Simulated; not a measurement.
# SbH2+ (singlet): one geometry, many settings at angle H2–Sb1–H3 = 69.1°

What do other methods and options give for SbH2+ (singlet) at this geometry, and how long do they take?

The runs use an electronic-structure code, Gaussian basis; the settings change from run to run.

12 further runs of the same task are left out: 10 that didn't finish, 2 set aside as unsound or not needed.

### Step 1. The system

The geometry derives from a PBE0/def2-TZVP stationary point (not a proven minimum). One angle is set to the value named; bond lengths are kept. No spin-orbit coupling is included. Elements past krypton take def2 core potentials.

3 atoms, charge 1, spin multiplicity 1.

Atoms are counted from 1 here; the program's logs count them from 0.

Bond lengths: Sb1–H2 1.709 Å, Sb1–H3 1.709 Å. Angles: H2–Sb1–H3 69.1°.

### Step 2. HF/def2-SVPD

The input, in.yaml:

```yaml
crystal:
  periodic: [false, false, false]
  atoms:
    - {symbol: Sb, position_ang: [0.000000, -0.022918, 0.000000]}
    - {symbol: H, position_ang: [0.000000, 1.384271, -0.968958]}
    - {symbol: H, position_ang: [0.000000, 1.384284, 0.968938]}
basis:
  gaussian: {orbitals: def2-SVPD}
total_charge: 1
magnetization: {spin_polarized: false}
hamiltonian: {xc: hf}
scf: {lower_state_search: full}
output: {orbitals: {seedname: orbitals}}
```

Run with:

```bash
$ dft run in.yaml --threads 1 --pin off --events-out ev --progress --plain --max-ram 2393MiB
```

What it wrote:

```text
Functional definition: HF
  name "HF"
  cite "Fock, Z. Phys. 61, 126 (1930) doi:10.1007/BF01340294"
  parent pbe
  exchange = exact_x
  correlation = 0
573 factors; integrals over basis functions are off by at most 4.3e-4 eV
mean field evaluation 1: about -6532.5486 eV, gradient 7.9e0 eV
mean field evaluation 2: about -6532.5515 eV, gradient 7.9e0 eV
mean field evaluation 4: about -6532.8482 eV, gradient 5.2e-1 eV
mean field evaluation 8: about -6532.8502 eV, gradient 2.1e-4 eV
mean field -6532.85018702 eV, -240.0778162480 hartree, gradient 8.6e-6 eV, S^2 0.000000; 0 other end points of the search recorded, 0 dependent functions left out
reference -6532.85018702 eV, -240.0778162480 hartree; 12, 12 occupied and 36, 36 virtual orbitals, 573 factors
Total energy: -6532.85018702 eV, -240.0778162480 hartree
```

Wall time 2.3 s (1 thread of Intel Xeon at 2.50GHz, shared host).

### Step 3. NEVPT2(12,6)/def2-SVP

The input, in.yaml:

```yaml
crystal:
  periodic: [false, false, false]
  atoms:
    - {symbol: Sb, position_ang: [0.000000, -0.022918, 0.000000]}
    - {symbol: H, position_ang: [0.000000, 1.384271, -0.968958]}
    - {symbol: H, position_ang: [0.000000, 1.384284, 0.968938]}
basis:
  gaussian: {orbitals: def2-SVP, fitting: {mean_field: def2-universal-jkfit}}
total_charge: 1
correlation: {method: sc_nevpt2, electrons: valence, active_space: {window: {electrons: 12, orbitals: 6}}}
```

The command is unchanged.

What it wrote:

```text
Functional definition: HF
  name "HF"
  cite "Fock, Z. Phys. 61, 126 (1930) doi:10.1007/BF01340294"
  parent pbe
  exchange = exact_x
  correlation = 0
254 factors; integrals over basis functions are off by at most 3.8e-1 eV
mean field evaluation 1: about -6532.5467 eV, gradient 7.8e0 eV
mean field evaluation 2: about -6532.8059 eV, gradient 1.8e0 eV
mean field evaluation 4: about -6532.8235 eV, gradient 1.1e-1 eV
mean field -6532.82360423 eV, -240.0768393486 hartree, gradient 1.6e-6 eV, S^2 0.000000; 0 other end points of the search recorded, 0 dependent functions left out
reference -6532.82360423 eV, -240.0768393486 hartree; 12, 12 occupied and 24, 24 virtual orbitals, 254 factors
state -6532.82360423 eV, -240.0768393486 hartree
state -6532.82360423 eV, -240.0768393486 hartree; corrected -6535.06702636 eV, -240.1592835911 hartree
WARN: 6 active orbitals are nearly empty or full. The corrections depend on them more than the energy does, and are more stable in an active space without them
Total energy: -6535.06702636 eV, -240.1592835911 hartree
```

Wall time 1.6 s (1 thread of Intel Xeon at 2.50GHz, shared host).

From the report: 1 determinant; active occupations 2.00, 2.00, 2.00, 2.00, 2.00, 2.00. The report marks this result as in doubt.

### Step 4. MP2 on UHF/def2-SVP

The input, in.yaml:

```yaml
crystal:
  periodic: [false, false, false]
  atoms:
    - {symbol: Sb, position_ang: [0.000000, -0.022918, 0.000000]}
    - {symbol: H, position_ang: [0.000000, 1.384271, -0.968958]}
    - {symbol: H, position_ang: [0.000000, 1.384284, 0.968938]}
basis:
  gaussian: {orbitals: def2-SVP}
total_charge: 1
magnetization: {spin_polarized: true, initial_magnetization: 0}
hamiltonian: {pseudopotentials: {relativity: scalar}}
correlation: {method: mp2, electrons: valence}
```

Launched as before.

What it wrote:

```text
Functional definition: HF
  name "HF"
  cite "Fock, Z. Phys. 61, 126 (1930) doi:10.1007/BF01340294"
  parent pbe
  exchange = exact_x
  correlation = 0
436 factors; integrals over basis functions are off by at most 7.5e-4 eV
mean field evaluation 1: about -6532.5146 eV, gradient 5.5e0 eV
mean field evaluation 2: about -6532.5469 eV, gradient 5.5e0 eV
mean field evaluation 4: about -6532.8223 eV, gradient 3.4e-1 eV
mean field evaluation 8: about -6532.8236 eV, gradient 5.1e-4 eV
mean field evaluation 16: about -6532.8169 eV, gradient 1.5e-1 eV
mean field -6532.82364258 eV, -240.0768407579 hartree, gradient 7.3e-6 eV, S^2 0.000000; 2 other end points of the search recorded, 0 dependent functions left out
4 core orbitals not correlated: weight in the atoms' cores, before any rotation towards them, 1.000 or more for the frozen orbitals, at most 0.000 for the correlated occupied ones
reference -6532.82364258 eV, -240.0768407579 hartree; 8, 8 occupied and 24, 24 virtual orbitals, 436 factors
second order -2.78137523 eV of doubles, -0.00000000 eV of singles
Total energy: -6535.60501781 eV, -240.1790544125 hartree
Relativity: scalar
```

Run time: 2.4 s. Hardware: 1 thread of Intel Xeon at 2.50GHz, shared host.

From the report: ⟨S²⟩ of the determinant 0.000 (pure singlet: 0.00).

### Step 5. BCCD on UHF/def2-SVP

The input, in.yaml:

```yaml
crystal:
  periodic: [false, false, false]
  atoms:
    - {symbol: Sb, position_ang: [0.000000, -0.022918, 0.000000]}
    - {symbol: H, position_ang: [0.000000, 1.384271, -0.968958]}
    - {symbol: H, position_ang: [0.000000, 1.384284, 0.968938]}
basis:
  gaussian: {orbitals: def2-SVP, point_charges: [{charge: -0.50, position_ang: [3.144, -0.049, 0.372]}]}
total_charge: 1
magnetization: {spin_polarized: true, initial_magnetization: 0}
correlation: {method: bccd, electrons: outside_noble_gas}
```

Launched as before.

What it wrote, cut to the lines that bear on the results:

```text
Functional definition: HF
  name "HF"
  cite "Fock, Z. Phys. 61, 126 (1930) doi:10.1007/BF01340294"
  parent pbe
[...]
436 factors; integrals over basis functions are off by at most 7.5e-4 eV
[...]
mean field -6535.35276978 eV, -240.1697844681 hartree, gradient 6.2e-6 eV, S^2 0.000000; 4 other end points of the search recorded, 0 dependent functions left out
determinant -6535.35276978 eV, -240.1697844681 hartree, with singles and doubles -6538.24583659 eV, -240.2761027126 hartree
determinant -6532.83264837 eV, -240.0771717146 hartree, with singles and doubles -6535.25544044 eV, -240.1662076811 hartree
determinant -6532.73923207 eV, -240.0737387289 hartree, with singles and doubles -6535.39292307 eV, -240.1712600745 hartree
9 core orbitals not correlated: weight in the atoms' cores, before any rotation towards them, 1.000 or more for the frozen orbitals, at most 0.000 for the correlated occupied ones
reference -6535.35276978 eV, -240.1697844681 hartree; 3, 3 occupied and 24, 24 virtual orbitals, 436 factors
second order -2.20491478 eV of doubles, -0.00000000 eV of singles
cycle   1  -2.89147596 eV  change    1.6e-3 eV  update   1.5e-3
[...]
cycle   7  -2.89120190 eV  change    3.1e-8 eV  update   3.6e-6
Total energy: -6538.24397168 eV, -240.2760341781 hartree
```

Wall time 7 s (1 thread of Intel Xeon at 2.50GHz, shared host).

From the report: ⟨S²⟩ of the determinant 0.000 (pure singlet: 0.00); correlation -2.8912 eV; largest double amplitude 0.09.

### Step 6. CISD/def2-SVP

The input, in.yaml:

```yaml
crystal:
  periodic: [false, false, false]
  atoms:
    - {symbol: Sb, position_ang: [0.000000, -0.022918, 0.000000]}
    - {symbol: H, position_ang: [0.000000, 1.384271, -0.968958]}
    - {symbol: H, position_ang: [0.000000, 1.384284, 0.968938]}
basis:
  gaussian: {orbitals: def2-SVP}
total_charge: 1
correlation: {active_space: {ras: {orbitals: [8, 0, 24], electrons: 16, max_holes: 2, max_particles: 2}, fixed_orbitals: true}}
```

Same command.

What it wrote:

```text
Functional definition: HF
  name "HF"
  cite "Fock, Z. Phys. 61, 126 (1930) doi:10.1007/BF01340294"
  parent pbe
  exchange = exact_x
  correlation = 0
436 factors; integrals over basis functions are off by at most 7.5e-4 eV
mean field evaluation 1: about -6532.5403 eV, gradient 7.8e0 eV
mean field evaluation 2: about -6532.5459 eV, gradient 7.8e0 eV
mean field evaluation 4: about -6532.8221 eV, gradient 4.8e-1 eV
mean field evaluation 8: about -6532.8233 eV, gradient 6.6e-4 eV
mean field -6532.82332238 eV, -240.0768289908 hartree, gradient 9.1e-6 eV, S^2 0.000000; 0 other end points of the search recorded, 0 dependent functions left out
reference -6532.82332238 eV, -240.0768289908 hartree; 12, 12 occupied and 24, 24 virtual orbitals, 436 factors
state -6536.13241615 eV, -240.1984359437 hartree
Total energy: -6536.13241615 eV, -240.1984359437 hartree
```

It took 4.3 s on 1 thread of Intel Xeon at 2.50GHz, shared host.

From the report: 13,721 determinants.

### Step 7. NEVPT2(2,2)/def2-SVP

in.yaml: that of step 6 with these lines changed.

```diff
@@ -9,2 +9,4 @@
 total_charge: 1
-correlation: {active_space: {ras: {orbitals: [8, 0, 24], electrons: 16, max_holes: 2, max_particles: 2}, fixed_orbitals: true}}
+correlation: {method: sc_nevpt2, electrons: valence, active_space: {window: {electrons: 2, orbitals: 2}, states: [{multiplicity: 1, weights: [1, 0.5, 0.5]}, {multiplicity: 3, weights: [1]}], root: 1}}
+scf: {lower_state_search: off}
+output: {forces: true}
```

The command is unchanged.

What it wrote, cut to the lines that bear on the results:

```text
Functional definition: HF
  name "HF"
  cite "Fock, Z. Phys. 61, 126 (1930) doi:10.1007/BF01340294"
  parent pbe
[...]
778 factors; integrals over basis functions are off by at most 1.7e-7 eV
[...]
mean field -6532.82336780 eV, -240.0768306598 hartree, gradient 9.0e-6 eV, S^2 0.000000; 0 other end points of the search recorded, 0 dependent functions left out
reference -6532.82336780 eV, -240.0768306598 hartree; 12, 12 occupied and 24, 24 virtual orbitals, 778 factors
state -6532.88782839 eV, -240.0791995430 hartree
state -6529.12024440 eV, -239.9407433852 hartree
state -6524.75312963 eV, -239.7802548772 hartree
state -6532.88782839 eV, -240.0791995430 hartree; corrected -6535.63478050 eV, -240.1801481710 hartree
state -6529.12024440 eV, -239.9407433852 hartree; corrected -6532.34498563 eV, -240.0592504393 hartree
state -6524.75312963 eV, -239.7802548772 hartree; corrected -6527.92712111 eV, -239.8968969130 hartree
state -6530.89167205 eV, -240.0058421506 hartree
state -6530.89167205 eV, -240.0058421506 hartree; corrected -6533.59396848 eV, -240.1051497125 hartree
[...]
Total energy: -6532.34498563 eV, -240.0592504393 hartree
Atom 0 at     0.000000    -0.022918     0.000000 Å, force    -0.000000     1.423319    -0.000010 eV/Å
Atom 1 at     0.000000     1.384271    -0.968958 Å, force     0.000000    -0.711676    -2.298703 eV/Å
Atom 2 at     0.000000     1.384284     0.968938 Å, force     0.000000    -0.711644     2.298713 eV/Å
Dipole moment:     0.000000     0.070245    -0.000000 e Å
Checks for a lower state left out: stability, starts, cluster_reference, orbital_swaps, neighbouring_geometries, increment
```

Wall time 5.5 s (1 thread of Intel Xeon at 2.50GHz, shared host).

From the report: 2 determinants; active occupations (of the averaged states) 1.16, 0.84.

### Step 8. CCSD on RHF/def2-SVP

The input, in.yaml:

```yaml
crystal:
  periodic: [false, false, false]
  atoms:
    - {symbol: Sb, position_ang: [0.000000, -0.022918, 0.000000]}
    - {symbol: H, position_ang: [0.000000, 1.384271, -0.968958]}
    - {symbol: H, position_ang: [0.000000, 1.384284, 0.968938]}
basis:
  gaussian: {orbitals: def2-SVP}
total_charge: 1
magnetization: {spin_polarized: false}
correlation: {method: ccsd, electrons: outside_noble_gas}
accuracy: high
scf: {omitted_lower_state_checks: [cluster_reference]}
```

Same command.

What it wrote, cut to the lines that bear on the results:

```text
Functional definition: HF
  name "HF"
  cite "Fock, Z. Phys. 61, 126 (1930) doi:10.1007/BF01340294"
  parent pbe
[...]
837 factors; integrals over basis functions are off by at most 2.8e-9 eV
[...]
mean field -6532.82336780 eV, -240.0768306599 hartree, gradient 2.7e-8 eV, S^2 0.000000; 0 other end points of the search recorded, 0 dependent functions left out
9 core orbitals not correlated: weight in the atoms' cores, before any rotation towards them, 1.000 or more for the frozen orbitals, at most 0.000 for the correlated occupied ones
reference -6532.82336780 eV, -240.0768306599 hartree; 3, 3 occupied and 24, 24 virtual orbitals, 837 factors
second order -2.21569207 eV of doubles, -0.00000000 eV of singles
cycle   1  -2.68022632 eV  change   -4.6e-1 eV  update   6.2e-2
[...]
cycle  21  -2.91092230 eV  change  -2.4e-10 eV  update  1.1e-10
Total energy: -6535.73429010 eV, -240.1838050815 hartree
Checks for a lower state left out: cluster_reference
```

Wall time 3.7 s (1 thread of Intel Xeon at 2.50GHz, shared host).

From the report: correlation -2.9109 eV; T1 0.014; largest double amplitude 0.09.

### Step 9. NEVPT4(SD)(2,4)/def2-SVP

in.yaml: that of step 8 with these lines changed.

```diff
@@ -9,5 +9,2 @@
 total_charge: 1
-magnetization: {spin_polarized: false}
-correlation: {method: ccsd, electrons: outside_noble_gas}
-accuracy: high
-scf: {omitted_lower_state_checks: [cluster_reference]}
+correlation: {method: fic_nevpt4_sd, electrons: outside_noble_gas, active_space: {window: {electrons: 2, orbitals: 4}}}
```

Launched as before.

What it wrote, cut to the lines that bear on the results:

```text
Functional definition: HF
  name "HF"
  cite "Fock, Z. Phys. 61, 126 (1930) doi:10.1007/BF01340294"
  parent pbe
[...]
436 factors; integrals over basis functions are off by at most 7.5e-4 eV
[...]
mean field -6532.82332238 eV, -240.0768289908 hartree, gradient 9.1e-6 eV, S^2 0.000000; 0 other end points of the search recorded, 0 dependent functions left out
reference -6532.82332238 eV, -240.0768289908 hartree; 12, 12 occupied and 24, 24 virtual orbitals, 436 factors
state -6533.51221181 eV, -240.1021452102 hartree
state -6533.51221181 eV, -240.1021452102 hartree; corrected -6535.65470725 eV, -240.1808804657 hartree
state -6533.49774262 eV, -240.1016134775 hartree
state -6533.49774262 eV, -240.1016134775 hartree; corrected -6535.66908838 eV, -240.1814089623 hartree
state -6533.49774262 eV, -240.1016134775 hartree; corrected -6535.66908838 eV, -240.1814089623 hartree
the orbitals are reached from a further start. From the first start the search ends at -6533.51215478 eV, -240.1021431146 hartree
WARN: the results are in doubt because another end's mean lies 0.014 eV lower, and its corrected mean 0.014 eV higher
Total energy: -6535.66908838 eV, -240.1814089623 hartree
In doubt: another end's mean lies 0.014 eV lower, and its corrected mean 0.014 eV higher
```

Run time: 6.5 s. Hardware: 1 thread of Intel Xeon at 2.50GHz, shared host.

From the report: 6 determinants; active occupations 1.93, 0.05, 0.01, 0.01. The program marks this result as in doubt; its last lines say why.

### Step 10. BCCD(T) on UHF/def2-SVPD

The input, in.yaml:

```yaml
crystal:
  periodic: [false, false, false]
  atoms:
    - {symbol: Sb, position_ang: [0.000000, -0.022918, 0.000000]}
    - {symbol: H, position_ang: [0.000000, 1.384271, -0.968958]}
    - {symbol: H, position_ang: [0.000000, 1.384284, 0.968938]}
basis:
  gaussian: {orbitals: def2-SVPD}
total_charge: 1
magnetization: {spin_polarized: true, initial_magnetization: 0}
hamiltonian: {pseudopotentials: {relativity: scalar}}
correlation: {method: bccd_t, electrons: outside_noble_gas}
output: {forces: true}
```

Launched as before.

What it wrote, cut to the lines that bear on the results:

```text
Functional definition: HF
  name "HF"
  cite "Fock, Z. Phys. 61, 126 (1930) doi:10.1007/BF01340294"
  parent pbe
[...]
573 factors; integrals over basis functions are off by at most 4.3e-4 eV
[...]
mean field -6532.85067992 eV, -240.0778343620 hartree, gradient 5.4e-7 eV, S^2 0.000000; 4 other end points of the search recorded, 0 dependent functions left out
determinant -6532.85067992 eV, -240.0778343620 hartree, with singles and doubles -6535.86924386 eV, -240.1887645407 hartree
determinant -6530.69162892 eV, -239.9984907009 hartree, with singles and doubles -6533.20544251 eV, -240.0908716465 hartree
determinant -6530.55141585 eV, -239.9933379657 hartree, with singles and doubles -6533.28248202 eV, -240.0937027964 hartree
9 core orbitals not correlated: weight in the atoms' cores, before any rotation towards them, 1.000 or more for the frozen orbitals, at most 0.000 for the correlated occupied ones
reference -6532.85067992 eV, -240.0778343620 hartree; 3, 3 occupied and 36, 36 virtual orbitals, 573 factors
second order -2.30490864 eV of doubles, -0.00000000 eV of singles
cycle   1  -2.99873277 eV  change   -7.6e-2 eV  update   1.6e-2
[...]
cycle  11  -3.00492935 eV  change   -3.2e-8 eV  update   1.7e-7
perturbative correction -0.06512001 eV, -0.0023931164 hartree
[...]
Total energy: -6535.92072929 eV, -240.1906565951 hartree
Relativity: scalar
Atom 0 at     0.000000    -0.022918     0.000000 Å, force    -0.000000     0.407090    -0.000003 eV/Å
Atom 1 at     0.000000     1.384271    -0.968958 Å, force     0.000000    -0.203552    -1.009920 eV/Å
Atom 2 at     0.000000     1.384284     0.968938 Å, force    -0.000000    -0.203538     1.009923 eV/Å
Dipole moment:    -0.000000     0.024323    -0.000000 e Å
```

It took 17 s on 1 thread of Intel Xeon at 2.50GHz, shared host.

From the report: ⟨S²⟩ of the determinant 0.000 (pure singlet: 0.00); correlation -3.0700 eV; largest double amplitude 0.08.

### Step 11. The runs in one table

Where basis and cores are those of an earlier FCI/def2-SVP run (-6535.8070 eV), and the state is the same kind, the miss against it is given. † marks a result that the program doubts.

```
                                              level         correlated  functions  energy (eV)  from FCI (meV)   time
                                       HF/def2-SVPD                            48   -6532.8502                  2.3 s
                            NEVPT2(12,6)/def2-SVP †            valence         36   -6535.0670                  1.6 s
               MP2 on UHF/def2-SVP (relativity set)            valence         36   -6535.6050                  2.4 s
       BCCD on UHF/def2-SVP (beside a point charge)  outside noble gas         36   -6538.2440                    7 s
                                      CISD/def2-SVP            valence         36   -6536.1324                  4.3 s
NEVPT2(2,2)/def2-SVP (excited root 1 of an average)            valence         36   -6532.3450                  5.5 s
                               CCSD on RHF/def2-SVP  outside noble gas         36   -6535.7343            72.7  3.7 s
                         NEVPT4(SD)(2,4)/def2-SVP †  outside noble gas         36   -6535.6691           137.9  6.5 s
          BCCD(T) on UHF/def2-SVPD (relativity set)  outside noble gas         48   -6535.9207                   17 s
```

### Step 12. Summary of results

```
quantity                                            value
    runs                                                9
quickest                   NEVPT2(12,6)/def2-SVP †, 1.6 s
 slowest  BCCD(T) on UHF/def2-SVPD (relativity set), 17 s
```

What this shows: Total energies in different bases, with other cores or another treatment of relativity can't be set against each other. BCCD(T) on UHF/def2-SVPD (relativity set) took 10 times as long as NEVPT2(12,6)/def2-SVP †; the jobs differ in more than the method. Among the correlated runs with a miss given, it spans +73 to +138 meV.
